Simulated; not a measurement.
# TePb2Se (R-3m): notebook

One crystal, TePb2Se, is run at these levels: PBEsol; tasks: single point.

Program: an electronic-structure code. These are calculated values, not measurements. Logs are shortened: lines on timing, memory, paths and dates and some standing lists are left out, and cuts for length are marked.

### Step 1. The crystal as given

The structure is trigonal, space group R-3m (No. 166). Conventional cell: a = 4.494 Å, b = 4.494 Å, c = 22.005 Å, α = 90.00°, β = 90.00°, γ = 120.00°. Around Pb (site symmetry 3m) lie 3 Se at 3.11 Å and 3 Te at 3.25 Å. Te (site symmetry -3m) is surrounded by 6 Pb at 3.25 Å. Se (site symmetry -3m) is surrounded by 6 Pb at 3.11 Å.

The cell comes from a database or a generator and needn't be the stable form of this composition.

### Step 2. Single point, PBEsol, 30.15 Å³/atom (volume scaled by 0.94)

Contents of input.yaml:

```yaml
crystal:
  lattice:
    - [2.2012270542, 1.2708790323, 7.1852606359]
    - [-2.2012270542, 1.2708790323, 7.1852606359]
    - [0.0, -2.5417580645, 7.1852606359]
  atoms:
    - { symbol: Pb, position: [0.25530263, 0.25530263, 0.25530263] }
    - { symbol: Pb, position: [0.74469737, 0.74469737, 0.74469737] }
    - { symbol: Te, position: [0.5, 0.5, 0.5] }
    - { symbol: Se, position: [0.0, 0.0, 0.0] }
kpoints:
  mp_grid: { grid: [7, 7, 7] }
scf:
  occupations: { method: fermi_dirac, width: 0.05 }
hamiltonian:
  xc: pbesol
  pseudopotentials: { kind: all_electron, lapw: { basis_error: 0.001 } }
output:
  forces: true
  stress: true
  eigenvalues: true
```

Potentials or basis: all-electron LAPW, scalar-relativistic.

Started as:

```
> dft run input.yaml --threads 2 --pin off --max-ram 8192MiB --backend cpu --events-out ev --progress --plain --runs-dir out
```

Standard output:

```text
Warning: RAYON_NUM_THREADS=2 ignored (pool sized by the plan → 2); use --threads N
LAPW: plane waves up to 7.057 Å⁻¹, error target 1.0e-3 eV per atom; small_component_spin mean_spin; Se in spheres of 1.434 Å, 24 of its electrons in bands, Dirac shells []; Te in spheres of 1.566 Å, 24 of its electrons in bands, Dirac shells []; Pb in spheres of 1.614 Å, 36 of its electrons in bands, Dirac shells [] (how accurate: hamiltonian.pseudopotentials.lapw.basis_error, Limitations)
Engine: dft, aarch64-unknown-linux-gnu
Pseudopotentials: kind: all_electron
Pseudopotential: Pb, LAPW, valence charge 36, lapw/all_electron/scalar/gaussian/Pb, Koelling and Harmon's equation, gaussian nucleus
Pseudopotential: Te, LAPW, valence charge 24, lapw/all_electron/scalar/gaussian/Te, Koelling and Harmon's equation, gaussian nucleus
Pseudopotential: Se, LAPW, valence charge 24, lapw/all_electron/scalar/gaussian/Se, Koelling and Harmon's equation, gaussian nucleus
Functional definition: PBEsol
  exchange = pbesol_x
  correlation = pbesol_c
Crystal: 4 atoms, lattice volume = 120.604 Å³
Basis set: ecut = 189.75879816754326 eV, 707 PW (Γ), FFT grids on a1−a3, a2−a3, a3, exchange–correlation at level 2
Bands: 72, of which v1, the nominal top of the filled ones, is band 60 counted from 1 (59 counted from 0)
Symmetry: 12 space group operations
Space group: R-3m (ITA 166), of the structure as read, at distance tolerance 4.9e-5 Å
k-points: 44 of 343
Non-local potential: Pb, projectors of the file, none
Non-local potential: Te, projectors of the file, none
Non-local potential: Se, projectors of the file, none
Initial density: superposition of atomic densities (chi_scale 0.1, normalization cell, long waves kept (reshape's long-wave potential 0.27 eV rms))
Initial wavefunctions: plane waves of lowest kinetic energy (no species holds an atomic orbital)
Functional: x = pbesol(κ = 0.804, μ = 0.12345679012345678), c = pbesol(β = 0.046)
iter 1 solved again at ethr=8.82e-4 eV; its pass at ethr=1.00e-1 eV (dr2=1.06e0 eV) is discarded
SCF iter   1: F=—  HF=-1386719.204596 eV  |F-HF|=—  |Δ(HF+E_count)|=         —  Δρ=1.90e-2  dr2=1.06e0  ethr=8.82e-4  ⟨swp⟩=2.2  Hψ=19397  notcnv=0
preconditioner: auto → Resta (q_TF=auto, 2.726 Å⁻¹)  ε∞=2.7  [insulator: Δε(μ)=0.575 eV  Ē_g=16.453 eV  σ=0.050 eV  W_gap=0.99  n_scr=36 (ndim 8)  ℏωp=21.4 eV  f_vac=0.094  D(μ)=0.00/eV (n_scr^D=0)  ε∞_Penn≈2.7]
SCF iter   2: F=—  HF=-1386718.862305 eV  |F-HF|=—  |Δ(HF+E_count)|=   3.42e-1  Δρ=7.10e-3  dr2=1.39e-1  ethr=8.82e-4  ⟨swp⟩=2.0  Hψ=9901  notcnv=0
SCF iter   3: F=—  HF=-1386718.848070 eV  |F-HF|=—  |Δ(HF+E_count)|=   1.42e-2  Δρ=4.09e-3  dr2=4.72e-2  ethr=1.16e-4  ⟨swp⟩=2.0  Hψ=9449  notcnv=0
SCF iter   4: F=—  HF=-1386718.845931 eV  |F-HF|=—  |Δ(HF+E_count)|=   2.14e-3  Δρ=1.25e-3  dr2=5.11e-3  ethr=3.94e-5  ⟨swp⟩=2.0  Hψ=9282  notcnv=0
iter 5 solved again at ethr=1.34e-7 eV; its pass at ethr=4.26e-6 eV (dr2=1.61e-4 eV) is discarded
SCF iter   5: F=—  HF=-1386718.846112 eV  |F-HF|=—  |Δ(HF+E_count)|=   1.81e-4  Δρ=2.77e-4  dr2=1.61e-4  ethr=1.34e-7  ⟨swp⟩=2.0  Hψ=15848  notcnv=0
SCF iter   6: F=—  HF=-1386718.846034 eV  |F-HF|=—  |Δ(HF+E_count)|=   7.84e-5  Δρ=1.01e-4  dr2=1.98e-5  ethr=1.34e-7  ⟨swp⟩=2.1  Hψ=9383  notcnv=0
SCF iter   7: F=—  HF=-1386718.846037 eV  |F-HF|=—  |Δ(HF+E_count)|=   2.75e-6  Δρ=4.62e-5  dr2=3.23e-6  ethr=1.65e-8  ⟨swp⟩=2.9  Hψ=9459  notcnv=0
SCF iter   8: F=—  HF=-1386718.846040 eV  |F-HF|=—  |Δ(HF+E_count)|=   3.34e-6  Δρ=1.41e-5  dr2=3.58e-7  ethr=2.69e-9  ⟨swp⟩=3.0  Hψ=9659  notcnv=0
SCF iter   9: F=-1386718.846040 eV  HF=-1386718.846040 eV  |F-HF|=5.05e-8  |Δ(HF+E_count)|=   3.66e-7  Δρ=3.84e-6  dr2=2.94e-8  ethr=2.99e-10  ⟨swp⟩=3.0  Hψ=9763  notcnv=0
SCF 1 converged in 9 iterations: F = -1386718.846040 eV  dr2 = 2.94e-8
SCF converged after 9 iterations
Free energy (F): -1386718.846040 eV
Harris-Foulkes:  -1386718.846040 eV  (|F-HF|=5.05e-8)
Internal energy: -1386718.845980 eV  (E = F + TS)
E sigma→0 (E₀):  -1386718.846010 eV
Entropy (-TS):   -0.000060 eV (-0.015 meV/atom)
Fermi energy:    12.501539 eV
--- Per-component energies (eV) ---
  E_band       = -7201.528969
  E_kinetic    = 1572266.667079
  E_xc         = -27917.593806
  E_electrostatic = -2931067.919254  (all electrons and nuclei)
  E_smearing   = -0.000060  (= −TS)
  E_closure    = 0.000000  (closes the sum)
  E_atoms      = -1386701.757210  (free atoms, spherical and without spin; not in F)
  Σ components = -1386718.846040   (vs F -1386718.846040, Δ=0.00e0)
  Basis errors (estimates in eV, not in F): energy 3.3e-4 per atom: plane waves 3.1e-4 (1.7e-4 summed), levels above the bands 2.9e-74, relativity 6.9e-9, radial functions 1.8e-5, core shells 1.6e-8; eigenvalues (radial functions only) 2.6e-6; not estimated: angular momenta, meshes, grids; target (lapw.basis_error) 1.0e-3; muffin-tin radii Se 1.434 Å, Te 1.566 Å, Pb 1.614 Å
--- Forces (eV/Å), atoms counted from 1 ---
  atom   1  Pb     0.00000000     0.00000000     0.04742416
  atom   2  Pb    -0.00000000    -0.00000000    -0.04742416
  atom   3  Te    -0.00000000     0.00000000    -0.00000000
  atom   4  Se     0.00000000     0.00000000     0.00000000
  max |Σ_I F_I| component: 6.18e-30 eV/Å
--- Stress (GPa, compression-positive) ---
        1.113195       0.000000       0.000000
        0.000000       1.113195      -0.000000
        0.000000      -0.000000       1.112613
  P = ⅓ Tr σ = 1.1130 GPa (11.130 kbar)
--- Band table (eV; the first three rows and the last of 44) ---
  k-point 0: bands = ["-194.9454", "-146.4479", "-134.6145", "-134.6145", "-134.6003", "-127.1738", "-127.1738", "-116.2218", "-116.2218", "-116.2197", "-116.2197", "-116.2193", "-116.2193", "-116.2193", "-116.2193", "-116.2176", "-116.2176", "-116.2176", "-116.2176", "-116.2176", "-116.2176", "-96.5596", "-96.5475", "-96.5475", "-68.9643", "-68.9643", "-68.9643", "-68.9643", "-68.9642", "-68.9641", "-35.0497", "-35.0497", "-35.0391", "-35.0391", "-35.0341", "-24.0033", "-24.0033", "-24.0014", "-23.9883", "-23.9883", "-4.5083", "-4.5083", "-4.4845", "-4.4845", "-4.4781", "-4.4781", "-4.4765", "-4.4759", "-4.4478", "-4.4478", "-1.0935", "0.7933", "3.4185", "6.3522", "10.3360", "10.3360", "10.5603", "11.2722", "11.2722", "12.2939", "12.7095", "13.6360", "13.6360", "16.6858", "16.6858", "16.7029", "18.2487", "18.3091", "18.3091", "19.7376", "20.2048", "20.6470"]
  k-point 1: bands = ["-194.9454", "-146.4479", "-134.6145", "-134.6145", "-134.6003", "-127.1738", "-127.1738", "-116.2218", "-116.2218", "-116.2197", "-116.2197", "-116.2193", "-116.2193", "-116.2193", "-116.2193", "-116.2176", "-116.2176", "-116.2176", "-116.2176", "-116.2176", "-116.2176", "-96.5596", "-96.5475", "-96.5475", "-68.9643", "-68.9643", "-68.9643", "-68.9643", "-68.9642", "-68.9641", "-35.0497", "-35.0497", "-35.0391", "-35.0391", "-35.0341", "-24.0034", "-24.0033", "-24.0013", "-23.9883", "-23.9881", "-4.5209", "-4.5031", "-4.4911", "-4.4849", "-4.4797", "-4.4725", "-4.4725", "-4.4713", "-4.4524", "-4.4477", "-0.9552", "0.9050", "3.5751", "5.8584", "9.6078", "10.1493", "10.4386", "10.9348", "11.1835", "11.3567", "13.6969", "14.1932", "15.0304", "15.5571", "16.3207", "16.4073", "17.7070", "18.8298", "19.0203", "19.8909", "20.7192", "21.0878"]
  k-point 2: bands = ["-194.9454", "-146.4479", "-134.6145", "-134.6145", "-134.6003", "-127.1738", "-127.1738", "-116.2218", "-116.2218", "-116.2197", "-116.2197", "-116.2193", "-116.2193", "-116.2193", "-116.2193", "-116.2176", "-116.2176", "-116.2176", "-116.2176", "-116.2176", "-116.2176", "-96.5596", "-96.5475", "-96.5475", "-68.9643", "-68.9643", "-68.9643", "-68.9643", "-68.9641", "-68.9641", "-35.0497", "-35.0497", "-35.0391", "-35.0391", "-35.0340", "-24.0036", "-24.0034", "-24.0010", "-23.9883", "-23.9877", "-4.5479", "-4.5096", "-4.4947", "-4.4845", "-4.4824", "-4.4677", "-4.4633", "-4.4595", "-4.4551", "-4.4459", "-0.5913", "1.1885", "3.8711", "4.9736", "8.1721", "9.7743", "10.1530", "10.4343", "10.5603", "11.4118", "13.8643", "14.9304", "15.1301", "15.8633", "16.0904", "17.3023", "17.4350", "18.9887", "20.0976", "20.5651", "20.8977", "20.9500"]
  k-point 43: bands = ["-194.9454", "-146.4479", "-134.6145", "-134.6145", "-134.6003", "-127.1738", "-127.1738", "-116.2218", "-116.2218", "-116.2197", "-116.2197", "-116.2193", "-116.2193", "-116.2193", "-116.2193", "-116.2176", "-116.2176", "-116.2176", "-116.2176", "-116.2176", "-116.2176", "-96.5596", "-96.5475", "-96.5475", "-68.9643", "-68.9643", "-68.9643", "-68.9643", "-68.9641", "-68.9641", "-35.0497", "-35.0497", "-35.0391", "-35.0391", "-35.0341", "-24.0034", "-24.0033", "-24.0013", "-23.9883", "-23.9881", "-4.5149", "-4.5006", "-4.4975", "-4.4847", "-4.4818", "-4.4734", "-4.4691", "-4.4656", "-4.4550", "-4.4539", "-0.8240", "0.5215", "4.4820", "5.1751", "9.5205", "9.9658", "10.2290", "11.2509", "11.4179", "11.9169", "13.3823", "14.1374", "14.1443", "15.8845", "16.0717", "16.3862", "17.3112", "18.5719", "19.1512", "20.2158", "20.6056", "21.1325"]
```

It took 28 s on 2 threads of Arm Neoverse V2, shared host; peak memory 0.7 GiB.

Results:

| Quantity | Value |
| --- | --- |
| Free energy | -1386718.8460 eV |
| Pressure | 1.1 GPa |
| Largest force | 0.047 eV/Å |
| Band gap on the k mesh | 0.42 eV, direct |

Caveat: spin-orbit coupling is left out, which as a rule narrows the gap of such compounds by several tenths of an eV; an odd mesh through Γ misses points on the zone boundary, where band edges often lie.

### Step 3. Single point, PBEsol, 30.79 Å³/atom (volume scaled by 0.96)

input.yaml, as its differences from that of step 2:

```diff
@@ -2,5 +2,5 @@
   lattice:
-    - [2.2012270542, 1.2708790323, 7.1852606359]
-    - [-2.2012270542, 1.2708790323, 7.1852606359]
-    - [0.0, -2.5417580645, 7.1852606359]
+    - [2.2167291639, 1.2798291795, 7.2358627301]
+    - [-2.2167291639, 1.2798291795, 7.2358627301]
+    - [0.0, -2.559658359, 7.2358627301]
   atoms:
```

Potentials or basis: all-electron LAPW, scalar-relativistic.

Started as:

```
> dft run input.yaml --threads 2 --pin off --max-ram 8192MiB --backend cpu --events-out ev --progress --plain --runs-dir out
```

Run time: 28 s. Hardware: 2 threads of Arm Neoverse V2, shared host; peak memory 0.7 GiB.

Results (log left out):

- Free energy: -1386718.8550 eV
- Pressure: 0.0 GPa
- Largest force: 0.038 eV/Å
- Band gap on the k mesh: 0.47 eV, direct

Caveat: spin-orbit coupling is left out, which as a rule narrows the gap of such compounds by several tenths of an eV; an odd mesh through Γ misses points on the zone boundary, where band edges often lie.

### Step 4. Single point, PBEsol, 31.43 Å³/atom (volume scaled by 0.98)

input.yaml, as its differences from that of step 3:

```diff
@@ -2,5 +2,5 @@
   lattice:
-    - [2.2167291639, 1.2798291795, 7.2358627301]
-    - [-2.2167291639, 1.2798291795, 7.2358627301]
-    - [0.0, -2.559658359, 7.2358627301]
+    - [2.2320174343, 1.2886558665, 7.2857668086]
+    - [-2.2320174343, 1.2886558665, 7.2857668086]
+    - [0.0, -2.5773117331, 7.2857668086]
   atoms:
```

Started as:

```
> dft run input.yaml --threads 2 --pin off --max-ram 8192MiB --backend cpu --events-out ev --progress --plain --runs-dir out
```

Wall time 28 s (2 threads of Arm Neoverse V2, shared host); peak memory 0.69 GiB.

Results (log left out):

```yaml
Free_energy: -1386718.8475 eV
Pressure: -0.9 GPa
Largest_force: 0.030 eV/Å
Band_gap_on_the_k_mesh: 0.53 eV, direct
```

Caveat: spin-orbit coupling is left out, which as a rule narrows the gap of such compounds by several tenths of an eV; an odd mesh through Γ misses points on the zone boundary, where band edges often lie.

### Step 5. Single point, PBEsol, 32.08 Å³/atom

input.yaml, as its differences from that of step 4:

```diff
@@ -2,5 +2,5 @@
   lattice:
-    - [2.2320174343, 1.2886558665, 7.2857668086]
-    - [-2.2320174343, 1.2886558665, 7.2857668086]
-    - [0.0, -2.5773117331, 7.2857668086]
+    - [2.2470990907, 1.2973632649, 7.3349964561]
+    - [-2.2470990907, 1.2973632649, 7.3349964561]
+    - [0.0, -2.5947265298, 7.3349964561]
   atoms:
```

Started as:

```
> dft run input.yaml --threads 2 --pin off --max-ram 8192MiB --backend cpu --events-out ev --progress --plain --runs-dir out
```

Wall time 28 s (2 threads of Arm Neoverse V2, shared host); peak memory 0.68 GiB.

Results (log left out):

* Free energy: -1386718.8255 eV
* Pressure: -1.8 GPa
* Largest force: 0.022 eV/Å
* Band gap on the k mesh: 0.57 eV, direct

Caveat: spin-orbit coupling is left out, which as a rule narrows the gap of such compounds by several tenths of an eV; an odd mesh through Γ misses points on the zone boundary, where band edges often lie.

### Step 6. Single point, PBEsol, 32.72 Å³/atom (volume scaled by 1.02)

input.yaml, as its differences from that of step 5:

```diff
@@ -2,5 +2,5 @@
   lattice:
-    - [2.2470990907, 1.2973632649, 7.3349964561]
-    - [-2.2470990907, 1.2973632649, 7.3349964561]
-    - [0.0, -2.5947265298, 7.3349964561]
+    - [2.2619809753, 1.305955325, 7.3835740073]
+    - [-2.2619809753, 1.305955325, 7.3835740073]
+    - [0.0, -2.61191065, 7.3835740073]
   atoms:
```

Potentials or basis: all-electron LAPW, scalar-relativistic.

Started as:

```
> dft run input.yaml --threads 2 --pin off --max-ram 8192MiB --backend cpu --events-out ev --progress --plain --runs-dir out
```

It took 27 s on 2 threads of Arm Neoverse V2, shared host; peak memory 0.67 GiB.

It converged, with:

```
Free energy            : -1386718.7904 eV
Pressure               : -2.6 GPa
Largest force          : 0.015 eV/Å
Band gap on the k mesh : 0.62 eV, direct
```

Caveat: spin-orbit coupling is left out, which as a rule narrows the gap of such compounds by several tenths of an eV; an odd mesh through Γ misses points on the zone boundary, where band edges often lie.

### Step 7. Single point, PBEsol, 33.36 Å³/atom (volume scaled by 1.04)

input.yaml, as its differences from that of step 6:

```diff
@@ -2,5 +2,5 @@
   lattice:
-    - [2.2619809753, 1.305955325, 7.3835740073]
-    - [-2.2619809753, 1.305955325, 7.3835740073]
-    - [0.0, -2.61191065, 7.3835740073]
+    - [2.2766695751, 1.314435792, 7.4315206365]
+    - [-2.2766695751, 1.314435792, 7.4315206365]
+    - [0.0, -2.628871584, 7.4315206365]
   atoms:
```

Started as:

```
> dft run input.yaml --threads 2 --pin off --max-ram 8192MiB --backend cpu --events-out ev --progress --plain --runs-dir out
```

Wall time 27 s (2 threads of Arm Neoverse V2, shared host); peak memory 0.67 GiB.

The run converged. Its results:

```
Free energy            : -1386718.7436 eV
Pressure               : -3.3 GPa
Largest force          : 0.008 eV/Å
Band gap on the k mesh : 0.66 eV, direct
```

Caveat: spin-orbit coupling is left out, which as a rule narrows the gap of such compounds by several tenths of an eV; an odd mesh through Γ misses points on the zone boundary, where band edges often lie.

### Step 8. Single point, PBEsol, 34.00 Å³/atom (volume scaled by 1.06)

input.yaml, as its differences from that of step 7:

```diff
@@ -2,5 +2,5 @@
   lattice:
-    - [2.2766695751, 1.314435792, 7.4315206365]
-    - [-2.2766695751, 1.314435792, 7.4315206365]
-    - [0.0, -2.628871584, 7.4315206365]
+    - [2.2911710461, 1.3228082202, 7.4788564391]
+    - [-2.2911710461, 1.3228082202, 7.4788564391]
+    - [0.0, -2.6456164405, 7.4788564391]
   atoms:
```

Started as:

```
> dft run input.yaml --threads 2 --pin off --max-ram 8192MiB --backend cpu --events-out ev --progress --plain --runs-dir out
```

It took 27 s on 2 threads of Arm Neoverse V2, shared host; peak memory 0.66 GiB.

The run converged. Its results:

```
Free energy            : -1386718.6865 eV
Pressure               : -3.9 GPa
Band gap on the k mesh : 0.70 eV, direct
```

Caveat: spin-orbit coupling is left out, which as a rule narrows the gap of such compounds by several tenths of an eV; an odd mesh through Γ misses points on the zone boundary, where band edges often lie.

### Step 9. For comparison

An earlier run on the cell as given: functional PBEsol; potentials or basis all-electron LAPW, scalar-relativistic; cutoff 179 eV (chosen from the basis error); basis error allowed 0.001 eV/atom; k mesh 7 × 7 × 7; occupations fermi-dirac, width 0.05 eV; no spin polarisation.

- Pressure: -1.8 GPa
- Largest force: 0.022 eV/Å
- Band gap on the k mesh: 0.57 eV, direct
- Loewdin charges: Pb +0.28; Te -0.15; Se -0.33 e
